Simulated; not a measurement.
# W: single points about a listed cell

A set of self-consistent runs on W under further strains and shifts, other functionals, to map its energy surface near the listed cell.

Method: DFT PBE, scalar-relativistic, plane waves, PAW.

2 further runs of the same task are left out: 1 that didn't finish, 1 set aside as unsound or not needed.

## 1. The structure to begin with

Symmetry: Fm-3m, No. 225, cubic system. The conventional cell has a = 4.060 Å, b = 4.060 Å, c = 4.060 Å, α = 90.00°, β = 90.00°, γ = 90.00°. W (site symmetry m-3m) is surrounded by 12 W at 2.87 Å.

Structure file:

```
CELL_PARAMETERS angstrom
0.00000 2.03000 2.03000
2.03000 0.00000 2.03000
2.03000 2.03000 0.00000
ATOMIC_POSITIONS crystal
W 0.00000 0.00000 0.00000
```

The structure comes from the Crystallography Open Database.

## 2. Another functional, on a distorted cell: PBEsol

What differs from the listed cell: strain xx, yy, zz, yz, xz, xy = -1.4, -1.4, -1.4, +0.0, +0.0, +0.0 %.

input.yaml

```yaml
crystal:
  lattice:
    - [0.0, 2.001986, 2.001986]
    - [2.001986, 0.0, 2.001986]
    - [2.001986, 2.001986, 0.0]
  atoms:
    - { symbol: W, position: [0.0, 0.0, 0.0] }
basis:
  ecutwfc: 420
kpoints:
  mp_grid: { grid: [18, 18, 18] }
hamiltonian:
  xc: pbesol
scf:
  occupations: { method: gaussian, width: 0.1 }
output:
  forces: true
  stress: true
  eigenvalues: true
```

Started as:

```bash
> dft run input.yaml --threads 1 --pin off --max-ram 1331MiB --backend cpu --events-out ev --progress --plain --runs-dir out
```

What it wrote:

```text
Warning: RAYON_NUM_THREADS=1 ignored (pool sized by the plan → 1); use --threads N
Engine: dft, x86_64-unknown-linux-gnu
Pseudopotentials: kind: paw
Pseudopotential: W, paw, valence charge 14, recommended cutoff 420 eV (normal), W.paw
Functional definition: PBEsol
  exchange = pbesol_x
  correlation = pbesol_c
Crystal: 1 atoms, lattice volume = 16.048 Å³
Basis set: ecut = 420 eV, 331 PW (Γ), exchange–correlation on 40×40×40 points (8 copies of the dense FFT grid, shifted against one another)
Bands: 11, of which v1, the nominal top of the filled ones, is band 7 counted from 1 (6 counted from 0)
Symmetry: 48 space group operations
Space group: Fm-3m (ITA 225), of the structure as read, at distance tolerance 2.5e-5 Å
k-points: 195 of 5832
Non-local potential: W, projectors of the file, l = 0: 3, l = 1: 2, l = 2: 2, l = 3: 1
PAW form: soft (Blöchl's): semilocal exchange-correlation on the pseudo side does not see the compensation charge
PAW frozen core: W, regenerated for the run's functional, and the local potential with it (the file was generated under x = pbe(κ = 0.804, μ = 0.2195149727645171), c = pbe(β = 0.06672455060314922))
PAW one-centre angular grid: W, 590 points (default); XC on 64 Gauss nodes
Initial density: superposition of atomic densities (neutral atoms: chi_scale 0, normalization atom), corrected by the library's trained network
Initial wavefunctions: pseudopotential atomic-orbital guess
Functional: x = pbesol(κ = 0.804, μ = 0.12345679012345678), c = pbesol(β = 0.046)
SCF iter   1: F=—  HF=-10256.074162 eV  |F-HF|=—  |Δ(HF+E_count)|=         —  Δρ=3.29e-3  dr2=1.10e-3  ethr=1.77e-3  ⟨swp⟩=5.0  Hψ=11459  notcnv=0
preconditioner: auto → none  [metal: Δε(μ)=0.014 eV  Ē_g=8.714 eV  σ=0.100 eV  W_gap=0.08  n_scr=0 (ndim 8)  ℏωp=22.7 eV  f_vac=0.000  D(μ)=1.29/eV (n_scr^D=14)]
SCF iter   2: F=—  HF=-10256.073614 eV  |F-HF|=—  |Δ(HF+E_count)|=   5.47e-4  Δρ=1.39e-3  dr2=1.13e-4  ethr=7.82e-6  ⟨swp⟩=2.0  Hψ=4100  notcnv=0
SCF iter   3: F=—  HF=-10256.073642 eV  |F-HF|=—  |Δ(HF+E_count)|=   2.74e-5  Δρ=3.45e-4  dr2=5.20e-6  ethr=8.07e-7  ⟨swp⟩=1.5  Hψ=2373  notcnv=0
SCF iter   4: F=—  HF=-10256.073642 eV  |F-HF|=—  |Δ(HF+E_count)|=   5.39e-7  Δρ=2.29e-5  dr2=3.30e-8  ethr=3.71e-8  ⟨swp⟩=2.0  Hψ=3050  notcnv=0
iter 5 did not close the SCF: its close was put off for the readings that it lacked (scf_convergence_deferred on its scf_iter line)
SCF iter   5: F=-10256.073642 eV  HF=-10256.073642 eV  |F-HF|=6.08e-10  |Δ(HF+E_count)|=   1.69e-8  Δρ=3.56e-6  dr2=1.05e-9  ethr=2.36e-10  ⟨swp⟩=2.0  Hψ=3508  notcnv=0
SCF iter   6: F=-10256.073642 eV  HF=-10256.073642 eV  |F-HF|=5.46e-12  |Δ(HF+E_count)|=  2.76e-10  Δρ=3.88e-7  dr2=1.09e-11  ethr=7.47e-12  ⟨swp⟩=2.1  Hψ=6554  notcnv=0
SCF 1 converged in 6 iterations: F = -10256.073642 eV  dr2 = 1.09e-11
SCF converged after 6 iterations
Free energy (F): -10256.073642 eV
Harris-Foulkes:  -10256.073642 eV  (|F-HF|=5.46e-12)
Internal energy: -10256.067143 eV  (E = F + TS)
E sigma→0 (E₀):  -10256.070393 eV
Entropy (-TS):   -0.006499 eV (-6.499 meV/atom)
Fermi energy:    21.652009 eV
--- Per-component energies (eV) ---
  E_band       = -86.418713
  E_kinetic    = 450.070943
  E_local      = -611.255714  (includes V_loc(G=0)·N_el)
  E_nonlocal   = 3.493636
  E_hartree    = 218.360035
  E_xc         = -264.971059
  E_vxc        = -238.323077  (∫ρ·V_xc dr)
  E_paw        = -8436.091778  (= ΣΔE_a)
  E_vpaw       = -127.124587  (= ΣTr[D̂ρ^β])
  E_aug_tail   = -0.000065  (compensation charges beyond the density's cutoff)
  E_ewald      = -1615.894933
  E_core_change = 0.221792  (= ΣΔE_core)
  E_smearing   = -0.006499  (= −TS)
  E_closure    = 0.000000  (closes the sum)
  Σ components = -10256.073642   (vs F -10256.073642, Δ=0.00e0)
--- Forces (eV/Å), atoms counted from 1 ---
  atom   1  W     -0.00000000    -0.00000000    -0.00000000
  max |Σ_I F_I| component: 2.63e-31 eV/Å
--- Stress (GPa, compression-positive) ---
       -1.332424      -0.000000      -0.000000
        0.000000      -1.332424      -0.000000
        0.000000       0.000000      -1.332424
  P = ⅓ Tr σ = -1.3324 GPa (-13.324 kbar)
--- Band table (eV; the first three rows and the last of 195) ---
  k-point 0: bands = ["-51.8542", "-15.4835", "-15.4835", "-15.4835", "12.5563", "21.0693", "21.0693", "21.0693", "24.2902", "24.2902", "34.5104"]
  k-point 1: bands = ["-51.8507", "-15.5239", "-15.4886", "-15.4886", "12.6965", "20.9605", "21.1357", "21.1357", "24.2282", "24.2282", "34.7909"]
  k-point 2: bands = ["-51.8404", "-15.6390", "-15.5033", "-15.5033", "13.1013", "20.6805", "21.3087", "21.3087", "24.0883", "24.0883", "35.5419"]
  k-point 194: bands = ["-51.6960", "-16.3624", "-16.2380", "-15.9516", "17.7340", "19.0939", "20.1835", "23.0963", "27.6502", "32.1505", "32.2130"]
```

It took 7.2 s on 1 thread of an x86-64 CPU, shared host; peak memory 0.32 GiB.

## 3. Another functional, on a distorted cell: r2SCAN

What differs from the listed cell: strain xx, yy, zz, yz, xz, xy = -3.9, -3.9, -3.9, +0.0, +0.0, +0.0 %.

input.yaml

```yaml
crystal:
  lattice:
    - [0.0, 1.9505458, 1.9505458]
    - [1.9505458, 0.0, 1.9505458]
    - [1.9505458, 1.9505458, 0.0]
  atoms:
    - { symbol: W, position: [0.0, 0.0, 0.0] }
basis:
  ecutwfc: 500
kpoints:
  mp_grid: { grid: [18, 18, 18] }
hamiltonian:
  xc: r2scan
scf:
  occupations: { method: gaussian, width: 0.1 }
output:
  forces: true
  stress: true
  eigenvalues: true
```

Started as:

```bash
> dft run input.yaml --threads 1 --pin off --max-ram 1331MiB --backend cpu --events-out ev --progress --plain --runs-dir out
```

What it wrote:

```text
Warning: RAYON_NUM_THREADS=1 ignored (pool sized by the plan → 1); use --threads N
[... 2 set-up lines as earlier in the session ...]
Pseudopotential: W, paw, valence charge 14, recommended cutoff 500 eV (meta_gga), W.paw
Functional definition: r2SCAN
  parameter k0 = 0.174
  parameter k1 = 0.065
  parameter a1 = 4.9479
  exchange = r2scan_x(k0 = k0, k1 = k1, a1 = a1)
  correlation = r2scan_c
Crystal: 1 atoms, lattice volume = 14.842 Å³
Basis set: ecut = 500 eV, 339 PW (Γ), exchange–correlation on 96×96×96 points (64 copies of the dense FFT grid, shifted against one another)
Bands: 11, of which v1, the nominal top of the filled ones, is band 7 counted from 1 (6 counted from 0)
[... 2 set-up lines as earlier in the session ...]
k-points: 195 of 5832
[... 2 set-up lines as earlier in the session ...]
PAW frozen core: W, regenerated for the run's functional (the file was generated under x = pbe(κ = 0.804, μ = 0.2195149727645171), c = pbe(β = 0.06672455060314922))
PAW one-centre angular grid: W, 590 points (default); XC on 160 Gauss nodes
[... 2 set-up lines as earlier in the session ...]
Functional: x = r2scan, c = r2scan; τ floored in thin density (d = 2e-4 eV/Å³)
SCF iter   1: F=—  HF=-10396.600323 eV  |F-HF|=—  |Δ(HF+E_count)|=         —  Δρ=7.45e-3  dr2=5.54e-3  dr2_τ=5.85e-2  ethr=1.77e-3  ⟨swp⟩=5.1  Hψ=12566  notcnv=0
preconditioner: auto → none  [metal: Δε(μ)=0.019 eV  Ē_g=9.910 eV  σ=0.100 eV  W_gap=0.11  n_scr=0 (ndim 8)  ℏωp=23.6 eV  f_vac=0.000  D(μ)=1.04/eV (n_scr^D=14)]
SCF iter   2: F=—  HF=-10396.619711 eV  |F-HF|=—  |Δ(HF+E_count)|=   1.94e-2  Δρ=3.02e-3  dr2=3.82e-4  dr2_τ=1.15e-4  ethr=3.96e-5  ⟨swp⟩=2.3  Hψ=5171  notcnv=0  defer=19
SCF iter   3: F=—  HF=-10396.620015 eV  |F-HF|=—  |Δ(HF+E_count)|=   3.04e-4  Δρ=1.11e-3  dr2=4.48e-5  dr2_τ=1.04e-5  ethr=2.73e-6  ⟨swp⟩=2.4  Hψ=2840  notcnv=0  defer=19
SCF iter   4: F=—  HF=-10396.620057 eV  |F-HF|=—  |Δ(HF+E_count)|=   4.18e-5  Δρ=7.66e-5  dr2=4.17e-7  dr2_τ=1.53e-7  ethr=3.20e-7  ⟨swp⟩=2.6  Hψ=3127  notcnv=0  defer=19
iter 5 did not close the SCF: its close was put off for the readings that it lacked (scf_convergence_deferred on its scf_iter line)
SCF iter   5: F=-10396.620057 eV  HF=-10396.620057 eV  |F-HF|=1.06e-8  |Δ(HF+E_count)|=   2.76e-7  Δρ=1.98e-5  dr2=3.02e-8  dr2_τ=2.87e-9  ethr=2.98e-9  ⟨swp⟩=2.4  Hψ=3369  notcnv=0  defer=19
SCF iter   6: F=-10396.620057 eV  HF=-10396.620057 eV  |F-HF|=1.58e-10  |Δ(HF+E_count)|=   1.51e-8  Δρ=2.37e-6  dr2=2.79e-10  dr2_τ=2.56e-10  ethr=2.15e-10  ⟨swp⟩=2.6  Hψ=7780  notcnv=0
SCF 1 converged in 6 iterations: F = -10396.620057 eV  dr2 = 2.79e-10
SCF converged after 6 iterations
Free energy (F): -10396.620057 eV
Harris-Foulkes:  -10396.620057 eV  (|F-HF|=1.58e-10)
Internal energy: -10396.614455 eV  (E = F + TS)
E sigma→0 (E₀):  -10396.617256 eV
Entropy (-TS):   -0.005603 eV (-5.603 meV/atom)
Fermi energy:    23.686763 eV
--- Per-component energies (eV) ---
  E_band       = -70.883941
  E_kinetic    = 455.054149
  E_local      = -555.411649  (includes V_loc(G=0)·N_el)
  E_nonlocal   = 2.144836
  E_hartree    = 204.617143
  E_xc         = -250.276932
  E_vxc        = -261.840307  (∫ρ·V_xc dr)
  E_paw        = -8593.644349  (= ΣΔE_a)
  E_vpaw       = -133.681842  (= ΣTr[D̂ρ^β])
  E_aug_tail   = -0.000054  (compensation charges beyond the density's cutoff)
  E_vtau       = 13.616626  (kinetic-family band-sum trace: ∫τ·v_τ [+ j·A + Jᵃ·Aᵃ] dr)
  E_ewald      = -1658.509651
  E_core_change = -0.587949  (= ΣΔE_core)
  E_smearing   = -0.005603  (= −TS)
  E_closure    = 0.000000  (closes the sum)
  Σ components = -10396.620057   (vs F -10396.620057, Δ=0.00e0)
--- Forces (eV/Å), atoms counted from 1 ---
  atom   1  W     -0.00000000     0.00000000     0.00000000
  max |Σ_I F_I| component: 4.11e-32 eV/Å
--- Stress (GPa, compression-positive) ---
       31.092233      -0.000000       0.000000
       -0.000000      31.092233       0.000000
        0.000000      -0.000000      31.092233
  P = ⅓ Tr σ = 31.0922 GPa (310.922 kbar)
--- Band table (eV; the first three rows and the last of 195) ---
  k-point 0: bands = ["-51.6398", "-14.4560", "-14.4560", "-14.4560", "13.7278", "22.9641", "22.9641", "22.9641", "26.8321", "26.8321", "37.0799"]
  k-point 1: bands = ["-51.6343", "-14.5121", "-14.4628", "-14.4628", "13.8892", "22.8330", "23.0402", "23.0402", "26.7562", "26.7562", "37.4058"]
  k-point 2: bands = ["-51.6185", "-14.6716", "-14.4825", "-14.4825", "14.3527", "22.4991", "23.2395", "23.2395", "26.5829", "26.5829", "38.2741"]
  k-point 194: bands = ["-51.3945", "-15.6530", "-15.4825", "-15.0914", "19.1675", "20.7029", "21.9834", "25.4361", "30.5495", "35.6340", "36.0584"]
```

It took 13 s on 1 thread of an x86-64 CPU, shared host; peak memory 0.39 GiB.

## 4. Changed: pseudopotentials.kind nc

input.yaml: that of step 3 with these lines changed.

```diff
@@ -13,2 +13,3 @@
   xc: r2scan
+  pseudopotentials: { kind: nc }
 scf:
@@ -17,3 +18,3 @@
   forces: true
+  eigenvalues: true
   stress: true
-  eigenvalues: true
```

Started as:

```bash
> dft run input.yaml --threads 1 --pin off --max-ram 1331MiB --backend cpu --events-out ev --progress --plain --runs-dir out
```

What it wrote:

```text
Warning: basis.ecutwfc = 500 eV is below the records' recommended 1220 eV, and the density's cutoff is lower with it unless basis.ecutrho_ratio is high enough to keep the records' density cutoff: compare with a run at a higher cutoff
Warning: RAYON_NUM_THREADS=1 ignored (pool sized by the plan → 1); use --threads N
[... 1 set-up line as earlier in the session ...]
Pseudopotentials: kind: nc
Pseudopotential: W, nc, valence charge 14, recommended cutoff 1220 eV (normal), W.nc.paw
[... 6 set-up lines as earlier in the session ...]
Crystal: 1 atoms, lattice volume = 14.842 Å³
Basis set: ecut = 500 eV, 339 PW (Γ), exchange–correlation on 96×96×96 points (64 copies of the dense FFT grid, shifted against one another)
Bands: 11, of which v1, the nominal top of the filled ones, is band 7 counted from 1 (6 counted from 0)
[... 2 set-up lines as earlier in the session ...]
k-points: 195 of 5832
Non-local potential: W, projectors of the file, l = 0: 2, l = 1: 2, l = 2: 2, l = 3: 1
Initial density: superposition of atomic densities (chi_scale 0.1, normalization cell)
[... 2 set-up lines as earlier in the session ...]
SCF iter   1: F=—  HF=-2206.596798 eV  |F-HF|=—  |Δ(HF+E_count)|=         —  Δρ=1.08e-1  dr2=6.86e-1  dr2_τ=1.62e0  ethr=3.10e-3  ⟨swp⟩=5.8  Hψ=15364  notcnv=0
preconditioner: auto → none  [metal: Δε(μ)=0.006 eV  Ē_g=10.064 eV  σ=0.100 eV  W_gap=0.03  n_scr=0 (ndim 8)  ℏωp=23.6 eV  f_vac=0.000  D(μ)=1.03/eV (n_scr^D=14)]
SCF iter   2: F=—  HF=-2206.460519 eV  |F-HF|=—  |Δ(HF+E_count)|=   1.36e-1  Δρ=4.30e-2  dr2=4.55e-2  dr2_τ=1.85e-1  ethr=3.10e-3  ⟨swp⟩=2.9  Hψ=5602  notcnv=0  defer=23
SCF iter   3: F=—  HF=-2206.484878 eV  |F-HF|=—  |Δ(HF+E_count)|=   2.44e-2  Δρ=1.28e-2  dr2=2.84e-3  dr2_τ=2.37e-2  ethr=3.25e-4  ⟨swp⟩=2.9  Hψ=4036  notcnv=0  defer=23
SCF iter   4: F=—  HF=-2206.489110 eV  |F-HF|=—  |Δ(HF+E_count)|=   4.23e-3  Δρ=6.95e-4  dr2=2.24e-5  dr2_τ=1.39e-5  ethr=2.03e-5  ⟨swp⟩=2.3  Hψ=3480  notcnv=0  defer=23
SCF iter   5: F=—  HF=-2206.489132 eV  |F-HF|=—  |Δ(HF+E_count)|=   2.25e-5  Δρ=1.33e-4  dr2=1.89e-6  dr2_τ=8.33e-7  ethr=1.60e-7  ⟨swp⟩=2.3  Hψ=3393  notcnv=0  defer=23
SCF iter   6: F=-2206.489132 eV  HF=-2206.489132 eV  |F-HF|=1.45e-8  |Δ(HF+E_count)|=   4.69e-7  Δρ=1.64e-5  dr2=2.86e-8  dr2_τ=4.21e-9  ethr=7.14e-10  ⟨swp⟩=6.4  Hψ=13538  notcnv=0
SCF 1 converged in 6 iterations: F = -2206.489132 eV  dr2 = 2.86e-8
SCF converged after 6 iterations
Free energy (F): -2206.489132 eV
Harris-Foulkes:  -2206.489132 eV  (|F-HF|=1.45e-8)
Internal energy: -2206.483571 eV  (E = F + TS)
E sigma→0 (E₀):  -2206.486351 eV
Entropy (-TS):   -0.005561 eV (-5.561 meV/atom)
Fermi energy:    23.722559 eV
--- Per-component energies (eV) ---
  E_band       = -65.308743
  E_kinetic    = 569.044982
  E_local      = -943.934359  (includes V_loc(G=0)·N_el)
  E_nonlocal   = 243.203640
  E_hartree    = 199.212387
  E_xc         = -615.500570
  E_vxc        = -350.097208  (∫ρ·V_xc dr)
  E_vtau       = 18.045006  (kinetic-family band-sum trace: ∫τ·v_τ [+ j·A + Jᵃ·Aᵃ] dr)
  E_ewald      = -1658.509651
  E_smearing   = -0.005561  (= −TS)
  E_closure    = -0.000000  (closes the sum)
  Σ components = -2206.489132   (vs F -2206.489132, Δ=0.00e0)
--- Forces (eV/Å), atoms counted from 1 ---
  atom   1  W     -0.00000000     0.00000000     0.00000000
  max |Σ_I F_I| component: 4.37e-33 eV/Å
--- Stress (GPa, compression-positive) ---
       29.172162      -0.000000       0.000000
       -0.000000      29.172162       0.000000
        0.000000      -0.000000      29.172162
  P = ⅓ Tr σ = 29.1722 GPa (291.722 kbar)
--- Band table (eV; the first three rows and the last of 195) ---
  k-point 0: bands = ["-50.9841", "-13.4963", "-13.4963", "-13.4963", "14.1110", "22.9258", "22.9258", "22.9258", "26.7414", "26.7414", "37.0150"]
  k-point 1: bands = ["-51.1151", "-13.6915", "-13.5925", "-13.5925", "14.2430", "22.7999", "23.0020", "23.0020", "26.6673", "26.6673", "37.3333"]
  k-point 2: bands = ["-51.1445", "-13.9118", "-13.6361", "-13.6361", "14.7075", "22.4810", "23.2015", "23.2015", "26.4990", "26.4990", "38.1835"]
  k-point 194: bands = ["-51.0650", "-14.9994", "-14.8114", "-14.4423", "19.2537", "20.7784", "22.0946", "25.4533", "30.4183", "35.8900", "36.2668"]
```

It took 14 s on 1 thread of an x86-64 CPU, shared host; peak memory 0.35 GiB.

| run | ending | energy change | pressure (GPa) | gap (eV) | force (eV/Å) | cycles | time |
| --- | --- | --- | --- | --- | --- | --- | --- |
| step 3 | converged | - | 31.1 | 0.00 | 0.00 | 6 | 13 s |
| variant | converged | not comparable | 29.2 | 0.00 | 0.00 | 6 | 14 s |

A change of potentials puts the total energy on another scale; the pressure goes from 31.1 to 29.2 GPa. The cutoff is far under what these potentials recommend, so these values carry a basis error that can be large.

## 5. A distortion that keeps the symmetry

What differs from the listed cell: strain xx, yy, zz, yz, xz, xy = +1.4, +1.4, +1.4, +0.0, +0.0, +0.0 %.

input.yaml

```yaml
crystal:
  lattice:
    - [0.0, 2.0582576, 2.0582576]
    - [2.0582576, 0.0, 2.0582576]
    - [2.0582576, 2.0582576, 0.0]
  atoms:
    - { symbol: W, position: [0.0, 0.0, 0.0] }
basis:
  ecutwfc: 420
kpoints:
  mp_grid: { grid: [18, 18, 18] }
hamiltonian:
  xc: pbe
scf:
  occupations: { method: gaussian, width: 0.1 }
output:
  forces: true
  stress: true
  eigenvalues: true
  populations: true
```

Started as:

```bash
> dft run input.yaml --threads 1 --pin off --max-ram 1331MiB --backend cpu --events-out ev --progress --plain --runs-dir out
```

What it wrote:

```text
Warning: RAYON_NUM_THREADS=1 ignored (pool sized by the plan → 1); use --threads N
[... 3 set-up lines as earlier in the session ...]
Functional definition: PBE
  parameter kappa = 0.804
  parameter beta = 0.06672455060314922
  exchange = pbe_x(kappa = kappa, mu = beta*pi^2/3)
  correlation = pbe_c(beta = beta)
Crystal: 1 atoms, lattice volume = 17.439 Å³
Basis set: ecut = 420 eV, 331 PW (Γ), exchange–correlation on 40×40×40 points (8 copies of the dense FFT grid, shifted against one another)
Bands: 11, of which v1, the nominal top of the filled ones, is band 7 counted from 1 (6 counted from 0)
[... 1 set-up line as earlier in the session ...]
Space group: Fm-3m (ITA 225), of the structure as read, at distance tolerance 2.6e-5 Å
k-points: 195 of 5832
[... 5 set-up lines as earlier in the session ...]
Functional: x = pbe(κ = 0.804, μ = 0.2195149727645171), c = pbe(β = 0.06672455060314922)
SCF iter   1: F=—  HF=-10384.295427 eV  |F-HF|=—  |Δ(HF+E_count)|=         —  Δρ=2.18e-3  dr2=5.51e-4  ethr=1.77e-3  ⟨swp⟩=5.0  Hψ=11476  notcnv=0
preconditioner: auto → none  [metal: Δε(μ)=0.016 eV  Ē_g=7.981 eV  σ=0.100 eV  W_gap=0.09  n_scr=0 (ndim 8)  ℏωp=21.8 eV  f_vac=0.000  D(μ)=1.35/eV (n_scr^D=14)]
SCF iter   2: F=—  HF=-10384.295171 eV  |F-HF|=—  |Δ(HF+E_count)|=   2.56e-4  Δρ=9.13e-4  dr2=7.32e-5  ethr=3.94e-6  ⟨swp⟩=2.0  Hψ=4316  notcnv=0
SCF iter   3: F=—  HF=-10384.295194 eV  |F-HF|=—  |Δ(HF+E_count)|=   2.31e-5  Δρ=1.90e-4  dr2=2.18e-6  ethr=5.23e-7  ⟨swp⟩=2.0  Hψ=3054  notcnv=0
iter 4 did not close the SCF: its close was put off for the readings that it lacked (scf_convergence_deferred on its scf_iter line)
SCF iter   4: F=-10384.295195 eV  HF=-10384.295195 eV  |F-HF|=2.21e-9  |Δ(HF+E_count)|=   1.53e-6  Δρ=1.57e-5  dr2=2.26e-8  ethr=1.56e-8  ⟨swp⟩=2.0  Hψ=3214  notcnv=0
iter 5 did not close the SCF: its close was put off for the readings that it lacked (scf_convergence_deferred on its scf_iter line)
SCF iter   5: F=-10384.295195 eV  HF=-10384.295195 eV  |F-HF|=2.91e-10  |Δ(HF+E_count)|=   3.48e-9  Δρ=4.18e-6  dr2=1.29e-9  ethr=1.62e-10  ⟨swp⟩=2.0  Hψ=3221  notcnv=0
SCF iter   6: F=-10384.295195 eV  HF=-10384.295195 eV  |F-HF|=1.82e-12  |Δ(HF+E_count)|=  8.37e-11  Δρ=2.29e-7  dr2=2.78e-12  ethr=9.24e-12  ⟨swp⟩=1.3  Hψ=6697  notcnv=0
SCF 1 converged in 6 iterations: F = -10384.295195 eV  dr2 = 2.78e-12
SCF converged after 6 iterations
Free energy (F): -10384.295195 eV
Harris-Foulkes:  -10384.295195 eV  (|F-HF|=1.82e-12)
Internal energy: -10384.288495 eV  (E = F + TS)
E sigma→0 (E₀):  -10384.291845 eV
Entropy (-TS):   -0.006701 eV (-6.701 meV/atom)
Fermi energy:    19.846936 eV
--- Per-component energies (eV) ---
  E_band       = -112.084385
  E_kinetic    = 446.301507
  E_local      = -665.964558  (includes V_loc(G=0)·N_el)
  E_nonlocal   = 0.462585
  E_hartree    = 234.293853
  E_xc         = -265.473011
  E_vxc        = -236.854664  (∫ρ·V_xc dr)
  E_paw        = -8562.191542  (= ΣΔE_a)
  E_vpaw       = -124.616941  (= ΣTr[D̂ρ^β])
  E_aug_tail   = -0.000051  (compensation charges beyond the density's cutoff)
  E_ewald      = -1571.717278
  E_smearing   = -0.006701  (= −TS)
  E_closure    = 0.000000  (closes the sum)
  Σ components = -10384.295195   (vs F -10384.295195, Δ=0.00e0)
--- Forces (eV/Å), atoms counted from 1 ---
  atom   1  W     -0.00000000    -0.00000000    -0.00000000
  max |Σ_I F_I| component: 1.48e-31 eV/Å
--- Stress (GPa, compression-positive) ---
      -14.784236      -0.000000       0.000000
        0.000000     -14.784236      -0.000000
        0.000000       0.000000     -14.784236
  P = ⅓ Tr σ = -14.7842 GPa (-147.842 kbar)
--- Band table (eV; the first three rows and the last of 195) ---
  k-point 0: bands = ["-53.8681", "-17.6084", "-17.6084", "-17.6084", "11.1788", "19.3478", "19.3478", "19.3478", "22.2136", "22.2136", "32.5428"]
  k-point 1: bands = ["-53.8656", "-17.6382", "-17.6122", "-17.6122", "11.3054", "19.2513", "19.4073", "19.4073", "22.1616", "22.1616", "32.7940"]
  k-point 2: bands = ["-53.8587", "-17.7234", "-17.6234", "-17.6234", "11.6729", "19.0000", "19.5625", "19.5625", "22.0445", "22.0445", "33.4720"]
  k-point 194: bands = ["-53.7605", "-18.2684", "-18.1752", "-17.9601", "16.3282", "17.4939", "18.4446", "21.1735", "25.1448", "29.2516", "29.4467"]
--- Löwdin populations: 1 site ---
  site symbol       q [e]
     0      W     13.8548
  spilling = 0.010372 (of n_electrons = 14.000000)
```

It took 10 s on 1 thread of an x86-64 CPU, shared host; peak memory 0.33 GiB.

By site:

| atom | Löwdin electrons |
| --- | --- |
| W1 | 13.85 |

(Continued in part 2 of 2.)
